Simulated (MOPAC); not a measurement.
# C7H13ClO2 (butyl 3-chloropropanoate): PM6-DH2

We compute a structure relaxation of C7H13ClO2 (butyl 3-chloropropanoate). 

Program for the calculation: MOPAC 23.2.5.

12 further runs of the same task are left out: 3 that didn't finish, 9 set aside as unsound or not needed.

**Measured values to compare with.**

From CRC Handbook of Chemistry and Physics, for the gas at 298.15 K: heat of formation -120.1 kcal/mol.

The runs below are set against these values where they give the same quantity.

### Step 1. The structure to begin with

C7H13ClO2 has 23 atoms, charge 0, and is taken as a singlet. As SMILES, `CCCCOC(=O)CCCl`. All atoms were displaced at random from a relaxed shape. The run starts from this shape.

Some bond lengths: C1–C2 1.525 Å, C2–C3 1.526 Å, C3–C4 1.526 Å, C4–O5 1.425 Å, O5–C6 1.318 Å, C6–O7 1.209 Å, C6–C8 1.532 Å, C8–C9 1.522 Å, C9–Cl10 1.782 Å, C1–H11 1.088 Å, C1–H12 1.090 Å, C1–H13 1.090 Å, C2–H14 1.100 Å, C2–H15 1.112 Å, C3–H16 1.117 Å, C3–H17 1.068 Å. Some angles: C1–C2–C3 113.2°, C2–C3–C4 113.3°, C3–C4–O5 112.3°, C4–O5–C6 118.5°, O5–C6–O7 125.9°, O5–C6–C8 109.6°, O7–C6–C8 124.4°, C6–C8–C9 109.8°, C8–C9–Cl10 110.5°, C1–C2–H14 109.8°.

### Step 2. A structure relaxation at PM6-DH2

run.mop reads:

```
PM6-DH2 GRADIENTS CYCLES=300 BONDS EF GNORM=0.05 DISP THREADS=1 AUX(PRECISION=6)
C7H13ClO2

C     -0.834967    -2.045464    -1.468939
C     -0.935797    -1.912003     0.047000
C     -2.039041    -0.956750     0.493423
C     -1.764860     0.497495     0.122109
O     -0.602205     1.011445     0.766666
C      0.484253     1.200339     0.045274
O      0.585866     1.014931    -1.145368
C      1.603433     1.749445     0.935229
C      2.936951     1.648309     0.208406
Cl     4.237378     2.374906     1.185503
H     -0.435096    -1.129419    -1.898446
H     -1.812264    -2.251250    -1.905779
H     -0.142589    -2.842483    -1.741008
H      0.037656    -1.607421     0.459610
H     -1.142212    -2.919440     0.470106
H     -2.113457    -1.020685     1.605989
H     -2.980512    -1.259454     0.090860
H     -1.641925     0.578960    -0.963295
H     -2.595987     1.108856     0.426441
H      1.630033     1.183348     1.844569
H      1.399884     2.770815     1.149328
H      3.227701     0.627019    -0.005774
H      2.919114     2.187871    -0.753903
```

The run is started by

```sh
$ mopac run.mop
```

run.out:

```text
MOPAC v23.2.5
PM6-DH2 CALCULATION RESULTS

 *  PM6-DH2    - CORRECT DISPERSION AND HYDROGEN BOND TERMS USING PM6-DH2
 *  EF         - USE EF ROUTINE FOR MINIMUM SEARCH
 *  THREADS=1  - MULTI-THREADING NOT USED
 *  CYCLES=    - DO A MAXIMUM OF 300 STEPS
 *  GNORM      - EXIT WHEN GRADIENT NORM DROPS BELOW 0.050
 *  AUX        - OUTPUT AUXILIARY INFORMATION
 *  GRADIENTS  - ALL GRADIENTS TO BE PRINTED
 *  DISP       - PRINT DISPERSION AND HYDROGEN BOND ENERGIES
 *  BONDS      - FINAL BOND-ORDER MATRIX TO BE PRINTED
PM6-DH2 GRADIENTS CYCLES=300 BONDS EF GNORM=0.05 DISP THREADS=1 AUX(PRECISION=6)
 C7H13ClO2

   ATOM   CHEMICAL          X               Y               Z
  NUMBER   SYMBOL      (ANGSTROMS)     (ANGSTROMS)     (ANGSTROMS)

     1       C         -0.83496700  *  -2.04546400  *  -1.46893900  *
     2       C         -0.93579700  *  -1.91200300  *   0.04700000  *
     3       C         -2.03904100  *  -0.95675000  *   0.49342300  *
[... 19 lines of this table left out ...]
    23       H          2.91911400  *   2.18787100  *  -0.75390300  *

          CARTESIAN COORDINATES

    NO.       ATOM           X           Y           Z

     1         C         -0.8350     -2.0455     -1.4689
     2         C         -0.9358     -1.9120      0.0470
     3         C         -2.0390     -0.9568      0.4934
[... 19 lines of this table left out ...]
    23         H          2.9191      2.1879     -0.7539

           Empirical Formula: C7 H13 O2 Cl  =    23 atoms

      MOLECULAR POINT GROUP   :   C1

      RHF CALCULATION, NO. OF DOUBLY OCCUPIED LEVELS = 30

          Geometry optimization using EF

          DIAGONAL MATRIX USED AS START HESSIAN

 CYCLE:     1 TIME:   0.027 TIME LEFT:  2.00D  GRAD.:   116.625 HEAT: -120.5293
 CYCLE:     2 TIME:   0.031 TIME LEFT:  2.00D  GRAD.:    53.217 HEAT: -125.0262
 CYCLE:     3 TIME:   0.031 TIME LEFT:  2.00D  GRAD.:    84.878 HEAT: -125.1126
 CYCLE:     4 TIME:   0.020 TIME LEFT:  2.00D  GRAD.:    39.558 HEAT: -126.1217
 CYCLE:     5 TIME:   0.031 TIME LEFT:  2.00D  GRAD.:    16.043 HEAT: -126.5318
 CYCLE:     6 TIME:   0.031 TIME LEFT:  2.00D  GRAD.:    14.627 HEAT: -126.6161
 CYCLE:     7 TIME:   0.016 TIME LEFT:  2.00D  GRAD.:    10.941 HEAT: -126.7015
 CYCLE:     8 TIME:   0.027 TIME LEFT:  2.00D  GRAD.:     9.771 HEAT: -126.7433
 CYCLE:     9 TIME:   0.020 TIME LEFT:  2.00D  GRAD.:     5.758 HEAT: -126.7869
 CYCLE:    10 TIME:   0.027 TIME LEFT:  2.00D  GRAD.:     8.004 HEAT: -126.8021
 CYCLE:    11 TIME:   0.020 TIME LEFT:  2.00D  GRAD.:     6.369 HEAT: -126.8219
 CYCLE:    12 TIME:   0.027 TIME LEFT:  2.00D  GRAD.:     6.064 HEAT: -126.8320
 CYCLE:    13 TIME:   0.016 TIME LEFT:  2.00D  GRAD.:     6.482 HEAT: -126.8383
 CYCLE:    14 TIME:   0.020 TIME LEFT:  2.00D  GRAD.:     5.495 HEAT: -126.8535
 CYCLE:    15 TIME:   0.016 TIME LEFT:  2.00D  GRAD.:     4.472 HEAT: -126.8636
 CYCLE:    16 TIME:   0.016 TIME LEFT:  2.00D  GRAD.:     6.195 HEAT: -126.8727
 CYCLE:    17 TIME:   0.016 TIME LEFT:  2.00D  GRAD.:     3.976 HEAT: -126.8891
 CYCLE:    18 TIME:   0.016 TIME LEFT:  2.00D  GRAD.:     3.858 HEAT: -126.9059
 CYCLE:    19 TIME:   0.016 TIME LEFT:  2.00D  GRAD.:     4.980 HEAT: -126.9204
 CYCLE:    20 TIME:   0.016 TIME LEFT:  2.00D  GRAD.:     3.380 HEAT: -126.9361
 CYCLE:    21 TIME:   0.016 TIME LEFT:  2.00D  GRAD.:     3.874 HEAT: -126.9483
 CYCLE:    22 TIME:   0.012 TIME LEFT:  2.00D  GRAD.:     3.236 HEAT: -126.9628
 CYCLE:    23 TIME:   0.008 TIME LEFT:  2.00D  GRAD.:     3.151 HEAT: -126.9712
 CYCLE:    24 TIME:   0.016 TIME LEFT:  2.00D  GRAD.:     2.326 HEAT: -126.9801
 CYCLE:    25 TIME:   0.012 TIME LEFT:  2.00D  GRAD.:     2.316 HEAT: -126.9894
 CYCLE:    26 TIME:   0.008 TIME LEFT:  2.00D  GRAD.:     1.840 HEAT: -126.9958
 CYCLE:    27 TIME:   0.012 TIME LEFT:  2.00D  GRAD.:     1.642 HEAT: -126.9988
 CYCLE:    28 TIME:   0.008 TIME LEFT:  2.00D  GRAD.:     1.372 HEAT: -127.0021
 CYCLE:    29 TIME:   0.012 TIME LEFT:  2.00D  GRAD.:     1.231 HEAT: -127.0048
 CYCLE:    30 TIME:   0.012 TIME LEFT:  2.00D  GRAD.:     1.143 HEAT: -127.0074
 CYCLE:    31 TIME:   0.008 TIME LEFT:  2.00D  GRAD.:     1.137 HEAT: -127.0099
 CYCLE:    32 TIME:   0.012 TIME LEFT:  2.00D  GRAD.:     1.307 HEAT: -127.0125
 CYCLE:    33 TIME:   0.008 TIME LEFT:  2.00D  GRAD.:     1.359 HEAT: -127.0147
 CYCLE:    34 TIME:   0.012 TIME LEFT:  2.00D  GRAD.:     1.174 HEAT: -127.0169
 CYCLE:    35 TIME:   0.012 TIME LEFT:  2.00D  GRAD.:     1.030 HEAT: -127.0191
 CYCLE:    36 TIME:   0.012 TIME LEFT:  2.00D  GRAD.:     0.932 HEAT: -127.0212
[... 66 lines left out ...]
          FINAL HEAT OF FORMATION =       -127.03972 KCAL/MOL =    -531.53417 KJ/MOL
[... 1 line left out ...]
          TOTAL ENERGY            =     -43189.22839 KCAL/MOL = ELECTRONIC ENERGY + CORE-CORE REPULSION
[... 2 lines left out ...]
          DISPERSION ENERGY       =         -2.29996 KCAL/MOL
                              SUM =       -127.03972 KCAL/MOL = FINAL HEAT OF FORMATION
[... 1 line left out ...]
          TOTAL ENERGY            =      -1872.86220 EV
          ELECTRONIC ENERGY       =      -9431.86888 EV
[... 8 lines left out ...]
          MOLECULAR WEIGHT        =        164.6315         POINT GROUP:  C1
[... 13 lines left out ...]
       FINAL  POINT  AND  DERIVATIVES
[... 39 lines left out ...]
     38         13  H    CARTESIAN Y    -2.785509      0.003194  KCAL/ANGSTROM
     39         13  H    CARTESIAN Z    -1.776923      0.003012  KCAL/ANGSTROM
     40         14  H    CARTESIAN X     0.082331      0.002657  KCAL/ANGSTROM
     41         14  H    CARTESIAN Y    -1.588780     -0.005534  KCAL/ANGSTROM
     42         14  H    CARTESIAN Z     0.459292      0.003515  KCAL/ANGSTROM
     43         15  H    CARTESIAN X    -1.090235      0.002090  KCAL/ANGSTROM
     44         15  H    CARTESIAN Y    -2.912173     -0.000244  KCAL/ANGSTROM
     45         15  H    CARTESIAN Z     0.489748      0.000077  KCAL/ANGSTROM
     46         16  H    CARTESIAN X    -1.997620      0.002650  KCAL/ANGSTROM
     47         16  H    CARTESIAN Y    -0.962027     -0.007999  KCAL/ANGSTROM
     48         16  H    CARTESIAN Z     1.675149     -0.001635  KCAL/ANGSTROM
     49         17  H    CARTESIAN X    -2.987681     -0.002211  KCAL/ANGSTROM
     50         17  H    CARTESIAN Y    -1.305419     -0.003011  KCAL/ANGSTROM
     51         17  H    CARTESIAN Z     0.245295     -0.001251  KCAL/ANGSTROM
     52         18  H    CARTESIAN X    -1.708019     -0.006260  KCAL/ANGSTROM
     53         18  H    CARTESIAN Y     0.570938     -0.002912  KCAL/ANGSTROM
     54         18  H    CARTESIAN Z    -1.012104     -0.001628  KCAL/ANGSTROM
     55         19  H    CARTESIAN X    -2.609852      0.001570  KCAL/ANGSTROM
     56         19  H    CARTESIAN Y     1.161267      0.002108  KCAL/ANGSTROM
     57         19  H    CARTESIAN Z     0.449945     -0.002552  KCAL/ANGSTROM
     58         20  H    CARTESIAN X     1.636623     -0.000518  KCAL/ANGSTROM
     59         20  H    CARTESIAN Y     1.117188      0.001890  KCAL/ANGSTROM
     60         20  H    CARTESIAN Z     1.827197      0.003101  KCAL/ANGSTROM
     61         21  H    CARTESIAN X     1.360884     -0.002702  KCAL/ANGSTROM
     62         21  H    CARTESIAN Y     2.741039     -0.000980  KCAL/ANGSTROM
     63         21  H    CARTESIAN Z     1.211207     -0.005317  KCAL/ANGSTROM
     64         22  H    CARTESIAN X     3.259455     -0.008414  KCAL/ANGSTROM
     65         22  H    CARTESIAN Y     0.634168     -0.011921  KCAL/ANGSTROM
     66         22  H    CARTESIAN Z    -0.091124      0.012540  KCAL/ANGSTROM
     67         23  H    CARTESIAN X     2.953053     -0.015357  KCAL/ANGSTROM
     68         23  H    CARTESIAN Y     2.270948     -0.008877  KCAL/ANGSTROM
     69         23  H    CARTESIAN Z    -0.758244      0.000791  KCAL/ANGSTROM

   ATOM   CHEMICAL          X               Y               Z
  NUMBER   SYMBOL      (ANGSTROMS)     (ANGSTROMS)     (ANGSTROMS)

     1       C         -0.83354205  *  -1.99892116  *  -1.45870306  *
     2       C         -0.90287302  *  -1.90676398  *   0.06213954  *
     3       C         -1.98865400  *  -0.94553516  *   0.56543889  *
[... 19 lines of this table left out ...]
    23       H          2.95305345  *   2.27094756  *  -0.75824376  *

                             CARTESIAN COORDINATES

   1    C       -0.833542046    -1.998921163    -1.458703058
   2    C       -0.902873016    -1.906763978     0.062139536
   3    C       -1.988654005    -0.945535158     0.565438893
[... 19 lines of this table left out ...]
  23    H        2.953053453     2.270947558    -0.758243762

           Empirical Formula: C7 H13 O2 Cl  =    23 atoms

      MOLECULAR POINT GROUP   :   C1

                  EIGENVALUES
 -32.31227 -30.62404 -29.09441 -28.37783 -26.55542 -25.58567 -23.70056 -22.49152
 -20.65421 -19.86588 -18.14332 -17.48550 -16.72905 -16.20646 -15.64559 -15.04638
 -14.68038 -14.56074 -14.04594 -13.80960 -13.41377 -13.12964 -12.94515 -12.08290
[... 4 lines of this table left out ...]
  89.52377  89.52557

              NET ATOMIC CHARGES AND DIPOLE CONTRIBUTIONS

  ATOM NO.   TYPE          CHARGE      No. of ELECS.   s-Pop       p-Pop       d-Pop
    1          C          -0.474304        4.4743     1.08343     3.39088
    2          C          -0.200323        4.2003     1.07856     3.12176
    3          C          -0.315659        4.3157     1.09434     3.22132
[... 19 lines of this table left out ...]
   23          H           0.170284        0.8297     0.82972
 DIPOLE           X         Y         Z       TOTAL
 POINT-CHG.    -2.117    -0.966     0.529     2.386
 HYBRID         0.059     0.109     0.130     0.180
 SUM           -2.058    -0.857     0.659     2.325

          ATOMIC ORBITAL ELECTRON POPULATIONS

     Atom    s        px        py        pz      x^2-y^2     xz        z^2       yz        xy
    1  C   1.08343   1.16935   1.18548   1.03605
    2  C   1.07856   1.06108   1.06942   0.99126
    3  C   1.09434   1.09545   0.99387   1.13200
[... 6 lines of this table left out ...]
   10 Cl   1.99107   1.59671   1.88028   1.68895   0.00126   0.00216   0.00096   0.00099   0.00120
   11  H   0.83043
   12  H   0.85455
   13  H   0.85315
   14  H   0.87245
   15  H   0.87501
   16  H   0.84954
   17  H   0.85197
   18  H   0.85002
   19  H   0.86576
   20  H   0.79658
   21  H   0.79645
   22  H   0.83501
   23  H   0.82972

          BONDING CONTRIBUTION OF EACH M.O.

  1.4206  1.0816  1.7559  1.7605  1.0774  1.4268  1.6356  1.7568  1.5851  1.6779
  1.5452  1.6366  1.4899  1.6493  1.9014  1.6578  1.6895  1.7942  1.7477  1.7969
  1.8368  1.6746  1.5370  1.7127  1.8996  1.6850  0.7016  1.2815  0.4098  0.3134
 -1.9672 -1.9191 -1.9652 -2.0445 -1.9919 -1.9730 -1.9944 -1.9776 -1.9045 -1.9174
 -1.9751 -1.9697 -1.9311 -1.9603 -1.9656 -1.9562 -1.9322 -1.9676 -1.9644 -1.9594
 -1.9850 -1.9723 -1.9239 -0.0093 -0.0039 -0.0074 -0.0002 -0.0004

            (VALENCIES)   BOND ORDERS

     1  C     (3.925)     2  C 1.008    12  H 0.972    13  H 0.971    11  H 0.962

     2  C     (3.965)     1  C 1.008     3  C 1.000    14  H 0.974    15  H 0.973
[... 42 lines of this table left out ...]
    23  H     (0.971)     9  C 0.962

 *                    *
 * JOB ENDED NORMALLY *
 *                    *

 TOTAL JOB TIME:             1.45 SECONDS

 == MOPAC DONE ==
```

Run time: 1.8 s. Hardware: 1 thread of AMD EPYC 7R43 (Zen 3), shared host.

The path in brief:

| step | energy from the first frame kept (eV) | largest force (eV/Å) |
| --- | --- | --- |
| 0 | 0.0000 | 2.6399 |
| 4 | -0.2603 | 0.3334 |
| 8 | -0.2714 | 0.0826 |
| 12 | -0.2736 | 0.1134 |
| 16 | -0.2758 | 0.0659 |
| 20 | -0.2784 | 0.0743 |
| 24 | -0.2801 | 0.0334 |
| 28 | -0.2808 | 0.0192 |
| 32 | -0.2812 | 0.0209 |
| 36 | -0.2816 | 0.0181 |
| 40 | -0.2819 | 0.0119 |
| 44 | -0.2820 | 0.0080 |
| 48 | -0.2820 | 0.0129 |
| 52 | -0.2818 | 0.0505 |
| 56 | -0.2822 | 0.0106 |
| 60 | -0.2823 | 0.0062 |
| 64 | -0.2823 | 0.0035 |
| 68 | -0.2823 | 0.0084 |
| 72 | -0.2823 | 0.0070 |
| 76 | -0.2823 | 0.0013 |
| 80 | -0.2823 | 0.0023 |
| 84 | -0.2823 | 0.0014 |
| 88 | -0.2823 | 0.0011 |
| 89 | -0.2823 | 0.0008 |

After the run. Some bond lengths: C1–C2 1.525 Å, C2–C3 1.535 Å, C3–C4 1.524 Å, C4–O5 1.466 Å, O5–C6 1.372 Å, C6–O7 1.209 Å, C6–C8 1.505 Å, C8–C9 1.520 Å, C9–Cl10 1.791 Å, C1–H11 1.102 Å, C1–H12 1.094 Å, C1–H13 1.096 Å, C2–H14 1.109 Å, C2–H15 1.109 Å, C3–H16 1.110 Å, C3–H17 1.109 Å. Some angles: C1–C2–C3 113.4°, C2–C3–C4 113.9°, C3–C4–O5 108.4°, C4–O5–C6 118.1°, O5–C6–O7 122.9°, O5–C6–C8 108.3°, O7–C6–C8 128.9°, C6–C8–C9 110.9°, C8–C9–Cl10 108.3°, C1–C2–H14 109.5°.

### Step 3. Results

At PM6-DH2:

```
               quantity            value
total energy at the end     -68.82642 Eh
          dipole moment           2.32 D
            HOMO energy        -10.88 eV
            LUMO energy          0.44 eV
          HOMO–LUMO gap         11.32 eV
      dispersion energy     -9.62 kJ/mol
      heat of formation  -127.0 kcal/mol
```

At the final geometry: Some bond lengths: C1–C2 1.525 Å, C2–C3 1.535 Å, C3–C4 1.524 Å, C4–O5 1.466 Å, O5–C6 1.372 Å, C6–O7 1.209 Å, C6–C8 1.505 Å, C8–C9 1.520 Å, C9–Cl10 1.791 Å, C1–H11 1.102 Å, C1–H12 1.094 Å, C1–H13 1.096 Å, C2–H14 1.109 Å, C2–H15 1.109 Å, C3–H16 1.110 Å, C3–H17 1.109 Å. Some angles: C1–C2–C3 113.4°, C2–C3–C4 113.9°, C3–C4–O5 108.4°, C4–O5–C6 118.1°, O5–C6–O7 122.9°, O5–C6–C8 108.3°, O7–C6–C8 128.9°, C6–C8–C9 110.9°, C8–C9–Cl10 108.3°, C1–C2–H14 109.5°. The optimisation took 89 steps and changed the energy by -0.282 eV. The measured heat of formation at 298 K is -120.1 kcal/mol (CRC Handbook of Chemistry and Physics); the method is off by -7.0 kcal/mol.
